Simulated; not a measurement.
This script for a frozen displacement of one atom of La3PbC, space group Pm-3m with the program through its Python package holds a mistake.

Script `run_push.py`:
```python
'''Energy and force of La3PbC as one atom is pushed off its site.'''

import dft as az
from ase import Atoms
import numpy as np

atoms = Atoms(
    ['La', 'La', 'La', 'Pb', 'C'],
    scaled_positions=[
        (0.5, 0.0, 0.5),
        (0.0, 0.5, 0.5),
        (0.5, 0.5, 0.0),
        (0.0, 0.0, 0.0),
        (0.5, 0.5, 0.5),
    ],
    cell=[
        (5.239168, 0.0, 0.0),
        (0.0, 5.239168, 0.0),
        (0.0, 0.0, 5.239168),
    ],
    pbc=True,
)
system = az.Crystal.from_ase(atoms)

inverse = np.linalg.inv(np.array(system.lattice.vectors))
home = np.array(system.sites[4].position)
values = np.linspace(-0.02, 0.02, 5)
energies, pulls = [], []
for shift in values:
    moved = system.move(4, to=home + shift * inverse[2])
    calculation = (
        moved.calculation()
        .functional('PBEsol')
        .pseudopotentials('ultrasoft')
        .basis(18 * az.Ha)
        .kpoints(spacing=0.26)
        .occupations('gaussian', width=0.1)
        .forces()
    )
    rep = calculation.run(threads=1, pin='off').report
    energies.append(rep['free_energy_ev'])
    pulls.append(rep['forces_ev_ang'][4][2])

# the force is minus the slope of the free energy
print('shift (A)   dE (eV)   force along z (eV/A)')
for shift, e, f in zip(values, energies, pulls):
    print(f'{shift:8.3f} {e - energies[2]:10.5f} {f:12.4f}')
print(f'stiffness from energies {2 * np.polyfit(values, energies, 2)[0]:.3f}, from forces {-np.polyfit(values, pulls, 1)[0]:.3f} eV/A^2')
```

```console
$ python run_push.py
Traceback (most recent call last):
  File "run_push.py", line 34, in <module>
    .pseudopotentials('ultrasoft')
     ~~~~~~~~~~~~~~~~^^^^^^^^^^^^^
  ...
dft.errors.InputError: .pseudopotentials('ultrasoft'): not one of nc, nc_fr, paw, paw_fr, all_electron  [hamiltonian.pseudopotentials.kind]
$ echo $?
1
```
(Library frames cut from the traceback.)

Why does it end like this?

The fault: that kind of potential isn't served. Mended:

```diff
--- before
+++ after
@@ -33,3 +33,3 @@
         .functional('PBEsol')
-        .pseudopotentials('ultrasoft')
+        .pseudopotentials('paw')
         .basis(18 * az.Ha)
```

With that change:

Running `python run_push.py` prints:
```text
shift (A)   dE (eV)   force along z (eV/A)
  -0.020    0.00047       0.0473
  -0.010    0.00012       0.0236
   0.000    0.00000       0.0000
   0.010    0.00012      -0.0236
   0.020    0.00047      -0.0473
stiffness from energies 2.362, from forces 2.364 eV/A^2
```

In a metal a curvature from energy changes of a few meV or less hangs on mesh and smearing, in size and even in sign. Spin-orbit coupling, which matters for elements this heavy, is left out. This cell is a computed structure, which may not be the phase found in nature. All periodic images of the atom move with it, so the curvature is one diagonal element of the zone-centre force constants and no normal mode; a positive value doesn't exclude soft modes in which several atoms move. The whole script took 53 s on 1 thread of Arm Neoverse V1, on a shared host, peak memory 0.51 GiB.
